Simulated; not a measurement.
**ZnSe (Stilleite): field gradients as cell or settings change**

Aim: follow the field gradients at the nuclei of ZnSe (Stilleite) through further changes. The cell is a COD entry. Its positions were relaxed in an earlier run. Planned: z stretched by -2 %, ions relaxed; z stretched by -1 %, ions relaxed; z stretched by +1 %, ions relaxed; z stretched by +2 %, ions relaxed.

Computed with an electronic-structure code (DFT, PBE, plane-wave PAW, default files, scalar-relativistic, frozen cores, unless a step's input says otherwise).

### Step 1. Starting point

The structure is cubic, space group F-43m (No. 216). Conventional cell: a = 5.668 Å, b = 5.668 Å, c = 5.668 Å, α = 90.00°, β = 90.00°, γ = 90.00°. Around Zn (site symmetry -43m) lie 4 Se at 2.45 Å. Se (site symmetry -43m) is surrounded by 4 Zn at 2.45 Å.

As a file:

```cif
data_structure
_symmetry_space_group_name_H-M 'P 1'
_symmetry_Int_Tables_number 1
_cell_length_a 4.0076
_cell_length_b 4.0076
_cell_length_c 4.0076
_cell_angle_alpha 60.000
_cell_angle_beta 60.000
_cell_angle_gamma 60.000
_cell_volume 45.51
loop_
_atom_site_label
_atom_site_type_symbol
_atom_site_fract_x
_atom_site_fract_y
_atom_site_fract_z
_atom_site_occupancy
Zn1 Zn 0.00000 0.00000 0.00000 1
Se1 Se 0.25000 0.25000 0.25000 1
```

The earlier run gave: gap on the mesh 1.29 eV, largest force 0.000 eV/Å, pressure 2.1 GPa.

Like atoms gathered into sites:

| site | atoms | first shell | V_zz (10²¹ V/m²) | η | C_Q (MHz) |
| --- | --- | --- | --- | --- | --- |
| Zn | 1 | 4 Se at 2.45 Å | 0.00 | – | 0 (⁶⁷Zn) |
| Se | 2 | 4 Zn at 2.45 Å | 0.00 | – | – |

V_zz is the principal component of the electric field gradient with the largest magnitude, η = (V_xx − V_yy)/V_zz and C_Q = eQV_zz/h. Nuclear quadrupole moments: year-2017 set (Pyykkö). A dash under C_Q marks elements without a common quadrupolar isotope.

### Step 2. Z stretched by -2 %, ions relaxed

Input file input.yaml:

```yaml
crystal:
  lattice:
    - [0.0, 2.8338, 2.777124]
    - [2.8338, 0.0, 2.777124]
    - [2.8338, 2.8338, 0.0]
  atoms:
    - { symbol: Zn, position: [0.0, 0.0, 0.0] }
    - { symbol: Se, position: [0.25, 0.25, 0.25] }
kpoints:
  mp_grid: { grid: [13, 13, 13] }
scf:
  occupations: { method: fermi_dirac, width: 0.02 }
hamiltonian:
  xc: pbe
  pseudopotentials: { kind: paw, frozen_core: stored }
output:
  forces: true
  stress: true
  populations: true
  efg: { quadrupole_moments_barn: { Zn: 0.122 } }
relax:
  f_tol: 0.02
  max_steps: 60
```

Command:

```console
> dft run input.yaml --threads 1 --pin off --max-ram 3072MiB --backend cpu --events-out ev --progress --plain --runs-dir out
```

The program printed:

```text
Warning: output.stress: scf.convergence.dr2_threshold = 1e-7 eV (the SCF's general default) is looser than the 2e-10 eV advised for a printed stress (1e-10 eV for each atom of the cell: 2). What an SCF threshold leaves in a stress goes as its square root, and in the free energy as the threshold itself, and one threshold admits the most on a small cell: of the crystals measured, under no hybrid functional and no lock of the moments, on runs that ended without the residual-converged pass, on stresses that held no estimate of that error, the worst erred by over 100 MPa in a component at 1e-7 eV an atom and by under 5 at 1e-10. Every solve of this run answers to scf.convergence.dr2_threshold, and the tensor of one is reported: a single SCF on the reported geometry and on this run's grids (its basis.xc_grid and basis.ecutrho_ratio typed), with scf.convergence.dr2_threshold at 2e-10 eV or tighter, prints it and tightens no other solve. Else set scf.convergence.dr2_threshold to 2e-10 eV or tighter. The threshold is an SCF's pass mark: one that does not reach it within its budget of iterations ends unconverged, or closes short of it on a stop that the run arms, and scf.convergence.dr2_threshold's page says what that costs each kind of run
Warning: RAYON_NUM_THREADS=1 ignored (pool sized by the plan → 1); use --threads N
Engine: dft, x86_64-unknown-linux-gnu
Pseudopotentials: kind: paw
Pseudopotential: Zn, paw, valence charge 12, recommended cutoff 420 eV (normal), Zn.paw
Pseudopotential: Se, paw, valence charge 16, recommended cutoff 420 eV (normal), Se.paw
Functional definition: PBE
  parameter kappa = 0.804
  parameter beta = 0.06672455060314922
  exchange = pbe_x(kappa = kappa, mu = beta*pi^2/3)
  correlation = pbe_c(beta = beta)
Crystal: 2 atoms, lattice volume = 44.603 Å³
Basis set: ecut = 420 eV, 893 PW (Γ), exchange–correlation on 54×54×54 points (8 copies of the dense FFT grid, shifted against one another)
Bands: 18, of which v1, the nominal top of the filled ones, is band 14 counted from 1 (13 counted from 0)
Symmetry: 8 space group operations
Space group: I-4m2 (ITA 119), of the structure as read, at distance tolerance 3.5e-5 Å
k-points: 196 of 2197 (time reversal used)
Non-local potential: Zn, projectors of the file, l = 0: 2, l = 1: 2, l = 2: 3, l = 3: 1
Non-local potential: Se, projectors of the file, l = 0: 2, l = 1: 2, l = 2: 3, l = 3: 1
PAW form: soft (Blöchl's): semilocal exchange-correlation on the pseudo side does not see the compensation charge
PAW one-centre angular grid: Zn, 590 points (default); XC on 64 Gauss nodes
PAW one-centre angular grid: Se, 590 points (default); XC on 64 Gauss nodes
Initial density: superposition of atomic densities (neutral atoms: chi_scale 0, normalization atom), corrected by the library's trained network
Initial wavefunctions: pseudopotential atomic-orbital guess
Functional: x = pbe(κ = 0.804, μ = 0.2195149727645171), c = pbe(β = 0.06672455060314922)
SCF iter   1: F=—  HF=-8789.510075 eV  |F-HF|=—  |Δ(HF+E_count)|=         —  Δρ=8.15e-4  dr2=4.18e-4  ethr=1.77e-3  ⟨swp⟩=6.0  Hψ=18499  notcnv=0
preconditioner: auto → none  [insulator: Δε(μ)=1.313 eV  Ē_g=12.016 eV  σ=0.020 eV  W_gap=1.00  n_scr=14 (ndim 8)  ℏωp=23.6 eV  f_vac=0.114  D(μ)=0.00/eV (n_scr^D=0)  ε∞_Penn≈4.9]
SCF iter   2: F=—  HF=-8789.509929 eV  |F-HF|=—  |Δ(HF+E_count)|=   1.46e-4  Δρ=3.70e-4  dr2=3.25e-5  ethr=1.49e-6  ⟨swp⟩=2.0  Hψ=8535  notcnv=0
SCF iter   3: F=—  HF=-8789.509949 eV  |F-HF|=—  |Δ(HF+E_count)|=   2.02e-5  Δρ=1.68e-4  dr2=6.73e-6  ethr=1.16e-7  ⟨swp⟩=2.0  Hψ=5522  notcnv=0
SCF iter   4: F=—  HF=-8789.509949 eV  |F-HF|=—  |Δ(HF+E_count)|=   3.60e-7  Δρ=7.85e-5  dr2=1.01e-6  ethr=2.40e-8  ⟨swp⟩=2.0  Hψ=5096  notcnv=0
SCF iter   5: F=—  HF=-8789.509952 eV  |F-HF|=—  |Δ(HF+E_count)|=   3.03e-6  Δρ=1.69e-5  dr2=1.65e-7  ethr=3.60e-9  ⟨swp⟩=2.0  Hψ=6272  notcnv=0
SCF iter   6: F=-8789.509952 eV  HF=-8789.509952 eV  |F-HF|=1.06e-8  |Δ(HF+E_count)|=   4.81e-8  Δρ=4.38e-6  dr2=6.13e-9  ethr=3.57e-10  ⟨swp⟩=4.9  Hψ=13318  notcnv=0
SCF 1 converged in 6 iterations: F = -8789.509952 eV  dr2 = 6.13e-9
relax step   1: F+E_penalty+E_count = -8789.50995174 eV  Δ(F+E_penalty+E_count) = +0.000e0 eV  max|allowed force component| = 1.041e-16 eV/Å  Δτ_max = 0.0000 Å  (6 SCF iters, accepted)
NSCF: frozen V_eff on 196 k-points
the band table was solved once a step of the walk had ended and its energy, with any forces and stress, was formed, with the checks that follow a solve (18563 applications of the Hamiltonian). They found nothing against the state; the energy, forces and stress were not computed again (output.eigenvalues in the input reference)
SCF converged after 6 iterations
Free energy (F): -8789.509952 eV
Harris-Foulkes:  -8789.509952 eV  (|F-HF|=1.06e-8)
Internal energy: -8789.509952 eV  (E = F + TS)
E sigma→0 (E₀):  -8789.509952 eV
Fermi energy:    7.768106 eV
--- Per-component energies (eV) ---
  E_band       = -375.235178
  E_kinetic    = 250.632089
  E_local      = -4360.115072  (includes V_loc(G=0)·N_el)
  E_nonlocal   = 18.140865
  E_hartree    = 2022.189431
  E_xc         = -241.813516
  E_vxc        = -150.706828  (∫ρ·V_xc dr)
  E_paw        = -3739.050154  (= ΣΔE_a)
  E_vpaw       = -177.564227  (= ΣTr[D̂ρ^β])
  E_aug_tail   = -0.000923  (compensation charges beyond the density's cutoff)
  E_ewald      = -2739.492672
  E_smearing   = -0.000000  (= −TS)
  E_closure    = -0.000000  (closes the sum)
  Σ components = -8789.509952   (vs F -8789.509952, Δ=0.00e0)
--- Forces (eV/Å), atoms counted from 1 ---
  atom   1  Zn     0.00000000     0.00000000    -0.00000000
  atom   2  Se    -0.00000000    -0.00000000     0.00000000
  max |Σ_I F_I| component: 1.25e-16 eV/Å
--- Stress (GPa, compression-positive) ---
        3.274885      -0.000000       0.000000
       -0.000000       3.274885       0.000000
       -0.000000       0.000000       3.917781
  P = ⅓ Tr σ = 3.4892 GPa (34.892 kbar)
--- PAW observables at the nuclei: V_zz in 10²¹ V/m², potentials from the cell's mean, atoms counted from 1 ---
  atom   1  Zn V_zz =    +0.342285   η = 0.0000   by run symmetry: allowed   C_q = +1.0097 MHz
            electrostatic potential = -3942.213162 V   contact ρ = none
  atom   2  Se V_zz =    -0.806820   η = 0.0000   by run symmetry: allowed
            electrostatic potential = -4709.837053 V   contact ρ = none
--- Band table (eV; the first three rows and the last of 196) ---
  k-point 0: bands = ["-39.8375", "-39.8342", "-39.8342", "-39.8326", "-39.8285", "-6.3357", "0.4430", "0.4430", "0.4521", "0.8339", "0.8377", "7.0336", "7.0336", "7.1059", "8.4262", "12.8606", "12.8674", "12.8674"]
  k-point 1: bands = ["-39.8375", "-39.8342", "-39.8342", "-39.8326", "-39.8285", "-6.2953", "0.4456", "0.4495", "0.4575", "0.8333", "0.8369", "6.3945", "6.9679", "7.0223", "8.9678", "12.8028", "12.9731", "12.9767"]
  k-point 2: bands = ["-39.8374", "-39.8342", "-39.8342", "-39.8326", "-39.8285", "-6.1798", "0.4559", "0.4667", "0.4748", "0.8328", "0.8352", "5.3135", "6.7966", "6.8630", "9.6080", "12.8878", "13.2216", "13.2494"]
  k-point 195: bands = ["-39.8376", "-39.8338", "-39.8338", "-39.8324", "-39.8286", "-5.2104", "0.4761", "0.7050", "0.7106", "0.8854", "1.0533", "2.3030", "4.5704", "4.7687", "10.0782", "10.6038", "17.6240", "18.0851"]
--- Relaxed structure (1 steps of the walk, 1 accepted, 0 SCFs on fresh bases) ---
  F+E_penalty+E_count = -8789.50995174 eV   max|allowed force component| = 1.041e-16 eV/Å
  atoms:
    - { symbol: Zn, position: [0.0, 0.0, 0.0] }
    - { symbol: Se, position: [0.25, 0.25, 0.2500000000000001] }
--- Löwdin populations: 2 sites ---
  site symbol       q [e]
     0     Zn     10.7575
     1     Se     17.0441
  spilling = 0.007086 (of n_electrons = 28.000000)
```

Wall time 61 s (1 thread of Intel Xeon at 2.50GHz (Skylake/Cascade Lake), shared host); peak memory 0.5 GiB.

No atom moved: the forces were under the tolerance from the start.

At the end: gap on the mesh 1.32 eV, largest force 0.000 eV/Å, pressure 3.5 GPa.

Like atoms gathered into sites:

| site | atoms | first shell | V_zz (10²¹ V/m²) | η | C_Q (MHz) |
| --- | --- | --- | --- | --- | --- |
| Zn | 1 | 4 Se at 2.44 Å | 0.34 | 0.00 | 1.01 (⁶⁷Zn) |
| Se | 2 | 4 Zn at 2.44 Å | -0.81 | 0.00 | – |

Direction of the V_zz axis (Cartesian unit vector):

```
site  atom     x     y     z
  Zn     1  0.00  0.00  1.00
  Se     2  0.00  0.00  1.00
```

### Step 3. Z stretched by -1 %, ions relaxed

input.yaml, as its differences from that of step 2:

```diff
@@ -2,4 +2,4 @@
   lattice:
-    - [0.0, 2.8338, 2.777124]
-    - [2.8338, 0.0, 2.777124]
+    - [0.0, 2.8338, 2.805462]
+    - [2.8338, 0.0, 2.805462]
     - [2.8338, 2.8338, 0.0]
```

Command:

```console
> dft run input.yaml --threads 1 --pin off --max-ram 3072MiB --backend cpu --events-out ev --progress --plain --runs-dir out
```

The program printed:

```text
Warning: output.stress: scf.convergence.dr2_threshold = 1e-7 eV (the SCF's general default) is looser than the 2e-10 eV advised for a printed stress (1e-10 eV for each atom of the cell: 2). What an SCF threshold leaves in a stress goes as its square root, and in the free energy as the threshold itself, and one threshold admits the most on a small cell: of the crystals measured, under no hybrid functional and no lock of the moments, on runs that ended without the residual-converged pass, on stresses that held no estimate of that error, the worst erred by over 100 MPa in a component at 1e-7 eV an atom and by under 5 at 1e-10. Every solve of this run answers to scf.convergence.dr2_threshold, and the tensor of one is reported: a single SCF on the reported geometry and on this run's grids (its basis.xc_grid and basis.ecutrho_ratio typed), with scf.convergence.dr2_threshold at 2e-10 eV or tighter, prints it and tightens no other solve. Else set scf.convergence.dr2_threshold to 2e-10 eV or tighter. The threshold is an SCF's pass mark: one that does not reach it within its budget of iterations ends unconverged, or closes short of it on a stop that the run arms, and scf.convergence.dr2_threshold's page says what that costs each kind of run
Warning: RAYON_NUM_THREADS=1 ignored (pool sized by the plan → 1); use --threads N
Engine: dft, x86_64-unknown-linux-gnu
Pseudopotentials: kind: paw
Pseudopotential: Zn, paw, valence charge 12, recommended cutoff 420 eV (normal), Zn.paw
Pseudopotential: Se, paw, valence charge 16, recommended cutoff 420 eV (normal), Se.paw
Functional definition: PBE
  parameter kappa = 0.804
  parameter beta = 0.06672455060314922
  exchange = pbe_x(kappa = kappa, mu = beta*pi^2/3)
  correlation = pbe_c(beta = beta)
Crystal: 2 atoms, lattice volume = 45.058 Å³
Basis set: ecut = 420 eV, 893 PW (Γ), exchange–correlation on 54×54×54 points (8 copies of the dense FFT grid, shifted against one another)
Bands: 18, of which v1, the nominal top of the filled ones, is band 14 counted from 1 (13 counted from 0)
Symmetry: 8 space group operations
Space group: I-4m2 (ITA 119), of the structure as read, at distance tolerance 3.6e-5 Å
k-points: 196 of 2197 (time reversal used)
Non-local potential: Zn, projectors of the file, l = 0: 2, l = 1: 2, l = 2: 3, l = 3: 1
Non-local potential: Se, projectors of the file, l = 0: 2, l = 1: 2, l = 2: 3, l = 3: 1
PAW form: soft (Blöchl's): semilocal exchange-correlation on the pseudo side does not see the compensation charge
PAW one-centre angular grid: Zn, 590 points (default); XC on 64 Gauss nodes
PAW one-centre angular grid: Se, 590 points (default); XC on 64 Gauss nodes
Initial density: superposition of atomic densities (neutral atoms: chi_scale 0, normalization atom), corrected by the library's trained network
Initial wavefunctions: pseudopotential atomic-orbital guess
Functional: x = pbe(κ = 0.804, μ = 0.2195149727645171), c = pbe(β = 0.06672455060314922)
SCF iter   1: F=—  HF=-8789.519903 eV  |F-HF|=—  |Δ(HF+E_count)|=         —  Δρ=8.22e-4  dr2=4.39e-4  ethr=1.77e-3  ⟨swp⟩=6.0  Hψ=18452  notcnv=0
preconditioner: auto → none  [insulator: Δε(μ)=1.296 eV  Ē_g=11.966 eV  σ=0.020 eV  W_gap=1.00  n_scr=14 (ndim 8)  ℏωp=23.5 eV  f_vac=0.117  D(μ)=0.00/eV (n_scr^D=0)  ε∞_Penn≈4.8]
SCF iter   2: F=—  HF=-8789.519751 eV  |F-HF|=—  |Δ(HF+E_count)|=   1.52e-4  Δρ=3.70e-4  dr2=3.32e-5  ethr=1.57e-6  ⟨swp⟩=2.0  Hψ=8512  notcnv=0
SCF iter   3: F=—  HF=-8789.519771 eV  |F-HF|=—  |Δ(HF+E_count)|=   1.97e-5  Δρ=1.70e-4  dr2=7.06e-6  ethr=1.19e-7  ⟨swp⟩=2.0  Hψ=5626  notcnv=0
SCF iter   4: F=—  HF=-8789.519771 eV  |F-HF|=—  |Δ(HF+E_count)|=   1.68e-7  Δρ=7.91e-5  dr2=1.08e-6  ethr=2.52e-8  ⟨swp⟩=2.0  Hψ=5096  notcnv=0
SCF iter   5: F=—  HF=-8789.519774 eV  |F-HF|=—  |Δ(HF+E_count)|=   3.32e-6  Δρ=1.65e-5  dr2=1.73e-7  ethr=3.85e-9  ⟨swp⟩=2.0  Hψ=6272  notcnv=0
SCF iter   6: F=-8789.519774 eV  HF=-8789.519774 eV  |F-HF|=9.28e-9  |Δ(HF+E_count)|=   2.13e-8  Δρ=4.40e-6  dr2=6.78e-9  ethr=3.57e-10  ⟨swp⟩=4.9  Hψ=13270  notcnv=0
SCF 1 converged in 6 iterations: F = -8789.519774 eV  dr2 = 6.78e-9
relax step   1: F+E_penalty+E_count = -8789.51977419 eV  Δ(F+E_penalty+E_count) = +0.000e0 eV  max|allowed force component| = 1.249e-16 eV/Å  Δτ_max = 0.0000 Å  (6 SCF iters, accepted)
NSCF: frozen V_eff on 196 k-points
the band table was solved once a step of the walk had ended and its energy, with any forces and stress, was formed, with the checks that follow a solve (18597 applications of the Hamiltonian). They found nothing against the state; the energy, forces and stress were not computed again (output.eigenvalues in the input reference)
SCF converged after 6 iterations
Free energy (F): -8789.519774 eV
Harris-Foulkes:  -8789.519774 eV  (|F-HF|=9.28e-9)
Internal energy: -8789.519774 eV  (E = F + TS)
E sigma→0 (E₀):  -8789.519774 eV
Fermi energy:    7.598017 eV
--- Per-component energies (eV) ---
  E_band       = -378.376972
  E_kinetic    = 250.382707
  E_local      = -4375.679481  (includes V_loc(G=0)·N_el)
  E_nonlocal   = 18.243648
  E_hartree    = 2028.499681
  E_xc         = -241.664946
  E_vxc        = -150.507782  (∫ρ·V_xc dr)
  E_paw        = -3739.186302  (= ΣΔE_a)
  E_vpaw       = -177.814843  (= ΣTr[D̂ρ^β])
  E_aug_tail   = -0.000914  (compensation charges beyond the density's cutoff)
  E_ewald      = -2730.114167
  E_smearing   = -0.000000  (= −TS)
  E_closure    = 0.000000  (closes the sum)
  Σ components = -8789.519774   (vs F -8789.519774, Δ=0.00e0)
--- Forces (eV/Å), atoms counted from 1 ---
  atom   1  Zn    -0.00000000    -0.00000000    -0.00000000
  atom   2  Se     0.00000000     0.00000000     0.00000000
  max |Σ_I F_I| component: 1.39e-16 eV/Å
--- Stress (GPa, compression-positive) ---
        2.670039      -0.000000      -0.000000
       -0.000000       2.670039      -0.000000
       -0.000000      -0.000000       3.000170
  P = ⅓ Tr σ = 2.7801 GPa (27.801 kbar)
--- PAW observables at the nuclei: V_zz in 10²¹ V/m², potentials from the cell's mean, atoms counted from 1 ---
  atom   1  Zn V_zz =    +0.170727   η = 0.0000   by run symmetry: allowed   C_q = +0.5036 MHz
            electrostatic potential = -3942.078800 V   contact ρ = none
  atom   2  Se V_zz =    -0.408604   η = 0.0000   by run symmetry: allowed
            electrostatic potential = -4709.698051 V   contact ρ = none
--- Band table (eV; the first three rows and the last of 196) ---
  k-point 0: bands = ["-39.9566", "-39.9550", "-39.9550", "-39.9520", "-39.9499", "-6.4110", "0.3406", "0.3406", "0.3451", "0.7218", "0.7236", "6.9042", "6.9042", "6.9407", "8.2448", "12.7227", "12.7263", "12.7263"]
  k-point 1: bands = ["-39.9566", "-39.9550", "-39.9550", "-39.9520", "-39.9499", "-6.3713", "0.3431", "0.3469", "0.3507", "0.7212", "0.7228", "6.2553", "6.8410", "6.8680", "8.7883", "12.6642", "12.8316", "12.8320"]
  k-point 2: bands = ["-39.9566", "-39.9550", "-39.9550", "-39.9520", "-39.9499", "-6.2581", "0.3536", "0.3640", "0.3678", "0.7204", "0.7215", "5.1831", "6.6759", "6.7090", "9.4307", "12.7448", "13.0819", "13.0928"]
  k-point 195: bands = ["-39.9568", "-39.9546", "-39.9546", "-39.9518", "-39.9500", "-5.3203", "0.3782", "0.5961", "0.6016", "0.7699", "0.9277", "2.1672", "4.4998", "4.6999", "9.9925", "10.5256", "17.3779", "17.8917"]
--- Relaxed structure (1 steps of the walk, 1 accepted, 0 SCFs on fresh bases) ---
  F+E_penalty+E_count = -8789.51977419 eV   max|allowed force component| = 1.249e-16 eV/Å
  atoms:
    - { symbol: Zn, position: [0.0, 0.0, 0.0] }
    - { symbol: Se, position: [0.25000000000000006, 0.25000000000000006, 0.24999999999999994] }
--- Löwdin populations: 2 sites ---
  site symbol       q [e]
     0     Zn     10.7607
     1     Se     17.0417
  spilling = 0.007056 (of n_electrons = 28.000000)
```

It took 68 s on 1 thread of Intel Xeon at 2.50GHz (Skylake/Cascade Lake), shared host; peak memory 0.5 GiB.

No atom moved: the forces were under the tolerance from the start.

State: gap on the mesh 1.30 eV, largest force 0.000 eV/Å, pressure 2.8 GPa.

Beside the values of step 2 (V_zz in 10²¹ V/m²):

```
site  atoms  V_zz, step 2  V_zz, step 3  η, step 2  η, step 3
  Zn      1          0.34          0.17       0.00       0.00
  Se      2         -0.81         -0.41       0.00       0.00
```

The sizes of the gradients above 0.15 moved by 50 % at Zn (0.34 to 0.17). With rigid cores the core electrons don't respond to the crystal's field.

[end of part 1 of 2]
